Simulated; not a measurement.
# H₃ (doublet): one geometry, many settings at distance H1–H2 along a hydrogen transfer = 0.693 Å

What do other methods and options give for H₃ (doublet) at this geometry, and how long do they take?

The runs use an electronic-structure code, Gaussian basis; the settings change from run to run.

9 further runs of the same task are left out: 1 for a mislabelled method, 8 that didn't finish.

**1. The geometry**

The geometry derives from fragments relaxed apart (PBE0/def2-TZVP) and kept rigid, so it is no stationary point. A hydrogen atom is moved between rigid fragments.

3 atoms, charge 0, spin multiplicity 2.

Atoms are counted from 1 here; the program's logs count them from 0.

Bond lengths: H1–H2 0.693 Å.

**2. NEVPT2(3,6)/def2-SVPD**

File in.yaml:

```yaml
crystal:
  periodic: [false, false, false]
  atoms:
    - {symbol: H, position_ang: [0.000000, 0.000000, -0.801667]}
    - {symbol: H, position_ang: [0.000000, 0.000000, -0.108667]}
    - {symbol: H, position_ang: [0.000000, 0.000000, 0.910333]}
basis:
  gaussian: {orbitals: def2-SVPD}
magnetization: {spin_polarized: false, initial_magnetization: 1}
correlation: {method: sc_nevpt2, electrons: outside_noble_gas, active_space: {window: {electrons: 3, orbitals: 6}}}
accuracy: high
```

Command:

```bash
dft run in.yaml --threads 1 --pin off --events-out ev --progress --plain --max-ram 2393MiB
```

Log:

```text
Functional definition: HF
  name "HF"
  cite "Fock, Z. Phys. 61, 126 (1930) doi:10.1007/BF01340294"
  parent pbe
  exchange = exact_x
  correlation = 0
346 factors; integrals over basis functions are off by at most 1.8e-9 eV
mean field evaluation 1: about -42.7785 eV, gradient 6.3e0 eV
mean field evaluation 2: about -42.7785 eV, gradient 6.3e0 eV
mean field evaluation 4: about -43.1698 eV, gradient 7.9e-1 eV
mean field evaluation 8: about -43.1867 eV, gradient 7.4e-6 eV
mean field -43.18666924 eV, -1.5870808214 hartree, gradient 6.7e-9 eV, S^2 0.750000; 0 other end points of the search recorded, 0 dependent functions left out
reference -43.18666924 eV, -1.5870808214 hartree; 2, 1 occupied and 22, 23 virtual orbitals, 346 factors
state -44.16924821 eV, -1.6231899326 hartree
state -44.16924821 eV, -1.6231899326 hartree; corrected -44.40517549 eV, -1.6318601002 hartree
state -44.16694920 eV, -1.6231054457 hartree
state -44.16694920 eV, -1.6231054457 hartree; corrected -44.41322966 eV, -1.6321560857 hartree
state -44.16694920 eV, -1.6231054457 hartree; corrected -44.41322966 eV, -1.6321560857 hartree
WARN: the results are in doubt because another end's mean lies 0.002 eV lower, and its corrected mean 0.008 eV higher
Total energy: -44.41322966 eV, -1.6321560857 hartree
In doubt: another end's mean lies 0.002 eV lower, and its corrected mean 0.008 eV higher
```

Wall time 0.33 s (1 thread of Arm Neoverse V2, shared host).

From the report: 32 determinants; active occupations 1.97, 1.00, 0.02, 0.01, 0.00, 0.00. Mind the lines of doubt at the end of the log.

**3. MRCISD+Q(relaxed)(1,2)/aug-cc-pVDZ**

File in.yaml:

```yaml
crystal:
  periodic: [false, false, false]
  atoms:
    - {symbol: H, position_ang: [0.000000, 0.000000, -0.801667]}
    - {symbol: H, position_ang: [0.000000, 0.000000, -0.108667]}
    - {symbol: H, position_ang: [0.000000, 0.000000, 0.910333]}
basis:
  gaussian: {orbitals: aug-cc-pVDZ}
magnetization: {spin_polarized: false, initial_magnetization: 1}
correlation: {method: fic_mrcisd_q_relaxed, electrons: outside_noble_gas, active_space: {window: {electrons: 1, orbitals: 2}}}
scf: {lower_state_search: light}
```

Launched as before.

Log, cut to the lines that bear on the results:

```text
Functional definition: HF
  name "HF"
  cite "Fock, Z. Phys. 61, 126 (1930) doi:10.1007/BF01340294"
  parent pbe
[...]
251 factors; integrals over basis functions are off by at most 2.2e-4 eV
[...]
mean field -43.19303312 eV, -1.5873146899 hartree, gradient 6.0e-7 eV, S^2 0.750000; 0 other end points of the search recorded, 0 dependent functions left out
reference -43.19303312 eV, -1.5873146899 hartree; 2, 1 occupied and 25, 26 virtual orbitals, 251 factors
state -43.19303312 eV, -1.5873146899 hartree
contracted CI cycle   1: correlation 0.00000000 eV, 0.0000000000 hartree, residual 9.51e0 eV
contracted CI cycle   2: correlation -1.26532555 eV, -0.0464998563 hartree, residual 1.57e0 eV
contracted CI cycle   3: correlation -1.31071997 eV, -0.0481680703 hartree, residual 4.91e-1 eV
contracted CI cycle   4: correlation -1.31699591 eV, -0.0483987071 hartree, residual 2.31e-1 eV
contracted CI cycle   5: correlation -1.31792842 eV, -0.0484329761 hartree, residual 5.88e-2 eV
contracted CI cycle   6: correlation -1.31798932 eV, -0.0484352142 hartree, residual 1.55e-2 eV
contracted CI cycle   7: correlation -1.31799426 eV, -0.0484353956 hartree, residual 4.20e-3 eV
contracted CI cycle   8: correlation -1.31799454 eV, -0.0484354061 hartree, residual 9.72e-4 eV
contracted CI cycle   9: correlation -1.31799456 eV, -0.0484354067 hartree, residual 2.52e-4 eV
state -43.19303312 eV, -1.5873146899 hartree; corrected -44.54901851 eV, -1.6371462338 hartree
WARN: 1 active orbitals are nearly empty or full. The corrections depend on them more than the energy does, and are more stable in an active space without them
Total energy: -44.54901851 eV, -1.6371462338 hartree
```

Run time: 0.18 s. Hardware: 1 thread of Arm Neoverse V2, shared host.

From the report: 2 determinants; active occupations 1.00, 0.00. The report marks this result as in doubt.

**4. CCSD on ROHF/6-31++G****

File in.yaml:

```yaml
crystal:
  periodic: [false, false, false]
  atoms:
    - {symbol: H, position_ang: [0.000000, 0.000000, -0.801667]}
    - {symbol: H, position_ang: [0.000000, 0.000000, -0.108667]}
    - {symbol: H, position_ang: [0.000000, 0.000000, 0.910333]}
basis:
  gaussian: {orbitals: "6-31++G**"}
magnetization: {spin_polarized: false, initial_magnetization: 1}
hamiltonian: {pseudopotentials: {relativity: none}}
correlation: {method: ccsd, electrons: all}
output: {forces: true}
```

Same command.

Log, cut to the lines that bear on the results:

```text
Functional definition: HF
  name "HF"
  cite "Fock, Z. Phys. 61, 126 (1930) doi:10.1007/BF01340294"
  parent pbe
[...]
171 factors; integrals over basis functions are off by at most 5.6e-4 eV
[...]
mean field -43.28202882 eV, -1.5905852215 hartree, gradient 1.3e-6 eV, S^2 0.750000; 0 other end points of the search recorded, 0 dependent functions left out
reference -43.28202882 eV, -1.5905852215 hartree; 2, 1 occupied and 16, 17 virtual orbitals, 171 factors
second order -0.89725883 eV of doubles, -0.06204283 eV of singles
cycle   1  -1.13541372 eV  change   -1.7e-1 eV  update   3.1e-2
[...]
cycle   9  -1.21793144 eV  change   -9.0e-7 eV  update   1.7e-6
[...]
Total energy: -44.49996026 eV, -1.6353433765 hartree
Atom 0 at     0.000000     0.000000    -0.801667 Å, force    -0.000000     0.000000    -4.238094 eV/Å
Atom 1 at     0.000000     0.000000    -0.108667 Å, force     0.000000    -0.000000     2.625286 eV/Å
Atom 2 at     0.000000     0.000000     0.910333 Å, force    -0.000000    -0.000000     1.612808 eV/Å
Dipole moment:     0.000000    -0.000000    -0.064002 e Å
```

Wall time 0.15 s (1 thread of Arm Neoverse V2, shared host).

From the report: correlation -1.2179 eV; T1 0.030; largest double amplitude 0.04.

**5. CCSD(T)/def2-TZVP**

File in.yaml:

```yaml
crystal:
  periodic: [false, false, false]
  atoms:
    - {symbol: H, position_ang: [0.000000, 0.000000, -0.801667]}
    - {symbol: H, position_ang: [0.000000, 0.000000, -0.108667]}
    - {symbol: H, position_ang: [0.000000, 0.000000, 0.910333]}
basis:
  gaussian: {orbitals: def2-TZVP}
magnetization: {spin_polarized: true, initial_magnetization: 1}
hamiltonian: {xc: {name: r2SCAN}}
correlation: {method: ccsd_t, electrons: outside_noble_gas, diis_vectors: 4}
scf: {lower_state_search: full}
output: {forces: true}
```

Launched as before.

Log, cut to the lines that bear on the results:

```text
Functional definition: r2SCAN
  name "r2SCAN"
  cite "Furness, Kaplan, Ning, Perdew & Sun, J. Phys. Chem. Lett. 11, 8208 (2020) doi:10.1021/acs.jpclett.0c02405"
  cite "Furness, Kaplan, Ning, Perdew & Sun, J. Phys. Chem. Lett. 11, 9248 (2020) doi:10.1021/acs.jpclett.0c03077"
  parent r2scan
[...]
146 factors; integrals over basis functions are off by at most 8.1e-4 eV
[...]
mean field -45.04286503 eV, -1.6552947586 hartree, gradient 4.1e-7 eV, S^2 0.756130; 2 other end points of the search recorded, 0 dependent functions left out
reference -43.39194918 eV, -1.5946247204 hartree; 2, 1 occupied and 16, 17 virtual orbitals, 146 factors
second order -0.96085850 eV of doubles, -0.04324106 eV of singles
cycle   1  -1.17621828 eV  change   -1.7e-1 eV  update   2.7e-2
[...]
cycle  10  -1.24676617 eV  change    6.7e-7 eV  update   6.4e-7
perturbative correction -0.00771897 eV, -0.0002836668 hartree
[...]
Total energy: -44.64643432 eV, -1.6407261990 hartree
Atom 0 at     0.000000     0.000000    -0.801667 Å, force     0.000000    -0.000000    -4.376956 eV/Å
Atom 1 at     0.000000     0.000000    -0.108667 Å, force     0.000000     0.000000     2.789974 eV/Å
Atom 2 at     0.000000     0.000000     0.910333 Å, force    -0.000000    -0.000000     1.586982 eV/Å
Dipole moment:    -0.000000    -0.000000    -0.056753 e Å
```

Wall time 0.9 s (1 thread of Arm Neoverse V2, shared host).

From the report: ⟨S²⟩ of the determinant 0.756 (pure doublet: 0.75); correlation -1.2545 eV; T1 0.014; largest double amplitude 0.05. The orbitals are Kohn-Sham ones, so correlation energy and T1 don't compare with those on Hartree-Fock orbitals.

**6. HF/cc-pVTZ**

File in.yaml:

```yaml
crystal:
  periodic: [false, false, false]
  atoms:
    - {symbol: H, position_ang: [0.000000, 0.000000, -0.801667]}
    - {symbol: H, position_ang: [0.000000, 0.000000, -0.108667]}
    - {symbol: H, position_ang: [0.000000, 0.000000, 0.910333]}
basis:
  gaussian: {orbitals: cc-pVTZ}
magnetization: {spin_polarized: false, initial_magnetization: 1}
hamiltonian: {xc: hf}
output: {orbitals: {seedname: orbitals}}
```

The command is unchanged.

Log:

```text
Functional definition: HF
  name "HF"
  cite "Fock, Z. Phys. 61, 126 (1930) doi:10.1007/BF01340294"
  parent pbe
  exchange = exact_x
  correlation = 0
180 factors; their error is unknown
mean field evaluation 1: about -42.9448 eV, gradient 6.1e0 eV
mean field evaluation 2: about -43.2705 eV, gradient 1.9e0 eV
mean field evaluation 4: about -43.3526 eV, gradient 1.9e-1 eV
mean field evaluation 8: about -43.3525 eV, gradient 1.8e-5 eV
mean field evaluation 16: about -43.3526 eV, gradient 1.9e-1 eV
mean field -43.35251824 eV, -1.5931756600 hartree, gradient 1.8e-5 eV, S^2 0.750000; 1 other end points of the search recorded, 0 dependent functions left out
reference -43.35251824 eV, -1.5931756600 hartree; 2, 1 occupied and 40, 41 virtual orbitals, 180 factors
Total energy: -43.35251824 eV, -1.5931756600 hartree
```

Run time: 0.06 s. Hardware: 1 thread of Arm Neoverse V2, shared host.

**7. FCI/def2-TZVP**

Edit in.yaml of step 6 so:

```diff
@@ -7,5 +7,5 @@
 basis:
-  gaussian: {orbitals: cc-pVTZ}
+  gaussian: {orbitals: def2-TZVP}
 magnetization: {spin_polarized: false, initial_magnetization: 1}
-hamiltonian: {xc: hf}
-output: {orbitals: {seedname: orbitals}}
+hamiltonian: {pseudopotentials: {relativity: scalar}}
+correlation: {method: fci, electrons: all}
```

The command is unchanged.

Log:

```text
Functional definition: HF
  name "HF"
  cite "Fock, Z. Phys. 61, 126 (1930) doi:10.1007/BF01340294"
  parent pbe
  exchange = exact_x
  correlation = 0
223 factors; integrals over basis functions are off by at most 2.5e-7 eV
mean field evaluation 1: about -42.9294 eV, gradient 6.2e0 eV
mean field evaluation 2: about -42.9278 eV, gradient 6.1e0 eV
mean field evaluation 4: about -43.3199 eV, gradient 8.3e-1 eV
mean field evaluation 8: about -43.3373 eV, gradient 5.6e-6 eV
mean field -43.33730093 eV, -1.5926164340 hartree, gradient 1.2e-6 eV, S^2 0.750000; 0 other end points of the search recorded, 0 dependent functions left out
mean field evaluation 16: about -43.4537 eV, gradient 6.5e-1 eV
reference -43.33730093 eV, -1.5926164340 hartree; 2, 1 occupied and 16, 17 virtual orbitals, 223 factors
state -44.64901531 eV, -1.6408210484 hartree
Total energy: -44.64901531 eV, -1.6408210484 hartree
Relativity: scalar
```

Run time: 0.27 s. Hardware: 1 thread of Arm Neoverse V2, shared host.

From the report: 1,080 determinants, symmetry A1.

**8. HF/aug-cc-pVDZ**

File in.yaml:

```yaml
crystal:
  periodic: [false, false, false]
  atoms:
    - {symbol: H, position_ang: [0.000000, 0.000000, -0.801667]}
    - {symbol: H, position_ang: [0.000000, 0.000000, -0.108667]}
    - {symbol: H, position_ang: [0.000000, 0.000000, 0.910333]}
basis:
  gaussian: {orbitals: aug-cc-pVDZ}
magnetization: {spin_polarized: true, initial_magnetization: 1}
hamiltonian: {xc: hf}
output: {orbitals: {seedname: orbitals}}
```

Same command.

Log:

```text
Functional definition: HF
  name "HF"
  cite "Fock, Z. Phys. 61, 126 (1930) doi:10.1007/BF01340294"
  parent pbe
  exchange = exact_x
  correlation = 0
210 factors; their error is unknown
mean field evaluation 1: about -42.8363 eV, gradient 6.0e0 eV
mean field evaluation 2: about -43.2314 eV, gradient 2.4e0 eV
mean field evaluation 4: about -43.3174 eV, gradient 1.8e-1 eV
mean field evaluation 8: about -43.3153 eV, gradient 2.1e-4 eV
mean field -43.31534697 eV, -1.5918096410 hartree, gradient 2.6e-5 eV, S^2 0.763496; 0 other end points of the search recorded, 0 dependent functions left out
reference -43.31534697 eV, -1.5918096410 hartree; 2, 1 occupied and 25, 26 virtual orbitals, 210 factors
Total energy: -43.31534697 eV, -1.5918096410 hartree
```

Run time: 0.06 s. Hardware: 1 thread of Arm Neoverse V2, shared host.

From the report: ⟨S²⟩ of the determinant 0.763 (pure doublet: 0.75).

**9. CCSDT on ROHF/def2-SVPD**

File in.yaml:

```yaml
crystal:
  periodic: [false, false, false]
  atoms:
    - {symbol: H, position_ang: [0.000000, 0.000000, -0.801667]}
    - {symbol: H, position_ang: [0.000000, 0.000000, -0.108667]}
    - {symbol: H, position_ang: [0.000000, 0.000000, 0.910333]}
basis:
  gaussian: {orbitals: def2-SVPD}
magnetization: {spin_polarized: false, initial_magnetization: 1}
correlation: {method: ccsdt, electrons: all}
accuracy: high
scf: {lower_state_search: off}
output: {forces: true}
```

The command is unchanged.

Log, cut to the lines that bear on the results:

```text
Functional definition: HF
  name "HF"
  cite "Fock, Z. Phys. 61, 126 (1930) doi:10.1007/BF01340294"
  parent pbe
[...]
346 factors; integrals over basis functions are off by at most 1.8e-9 eV
[...]
mean field -43.18666924 eV, -1.5870808214 hartree, gradient 6.7e-9 eV, S^2 0.750000; 0 other end points of the search recorded, 0 dependent functions left out
reference -43.18666924 eV, -1.5870808214 hartree; 2, 1 occupied and 22, 23 virtual orbitals, 346 factors
second order -0.93944645 eV of doubles, -0.06252921 eV of singles
cycle   1  -1.20771223 eV  change   -2.0e-1 eV  update   3.3e-2
[...]
cycle  18  -1.31293208 eV  change  -1.1e-10 eV  update  1.0e-10
[...]
Total energy: -44.49960132 eV, -1.6353301855 hartree
Atom 0 at     0.000000     0.000000    -0.801667 Å, force    -0.000000    -0.000000    -5.216754 eV/Å
Atom 1 at     0.000000     0.000000    -0.108667 Å, force     0.000000     0.000000     3.485815 eV/Å
Atom 2 at     0.000000     0.000000     0.910333 Å, force    -0.000000    -0.000000     1.730939 eV/Å
Dipole moment:    -0.000000    -0.000000    -0.057425 e Å
Checks for a lower state left out: starts, cluster_reference, orbital_swaps, neighbouring_geometries, increment
```

It took 2 s on 1 thread of Arm Neoverse V2, shared host.

From the report: correlation -1.3129 eV; T1 0.031; largest double amplitude 0.05.

**10. All runs side by side**

 † marks a result that the program doubts.

| level | correlated | functions | energy (eV) | time |
| --- | --- | --- | --- | --- |
| NEVPT2(3,6)/def2-SVPD † | outside noble gas | 24 | -44.4132 | 0.33 s |
| MRCISD+Q(relaxed)(1,2)/aug-cc-pVDZ † | outside noble gas | 27 | -44.5490 | 0.18 s |
| CCSD on ROHF/6-31++G** | all | 18 | -44.5000 | 0.15 s |
| CCSD(T)/def2-TZVP (on r2SCAN orbitals) | outside noble gas | 18 | -44.6464 | 0.9 s |
| HF/cc-pVTZ |  | 42 | -43.3525 | 0.06 s |
| FCI/def2-TZVP (relativity set) | all | 18 | -44.6490 | 0.27 s |
| HF/aug-cc-pVDZ |  | 27 | -43.3153 | 0.06 s |
| CCSDT on ROHF/def2-SVPD | all | 24 | -44.4996 | 2 s |

**11. Results**

```
quantity                         value
    runs                             8
quickest            HF/cc-pVTZ, 0.06 s
 slowest  CCSDT on ROHF/def2-SVPD, 2 s
```

In words: Total energies in different bases, with other cores or another treatment of relativity can't be set against each other. CCSDT on ROHF/def2-SVPD took 34 times as long as HF/cc-pVTZ; the jobs differ in more than the method.
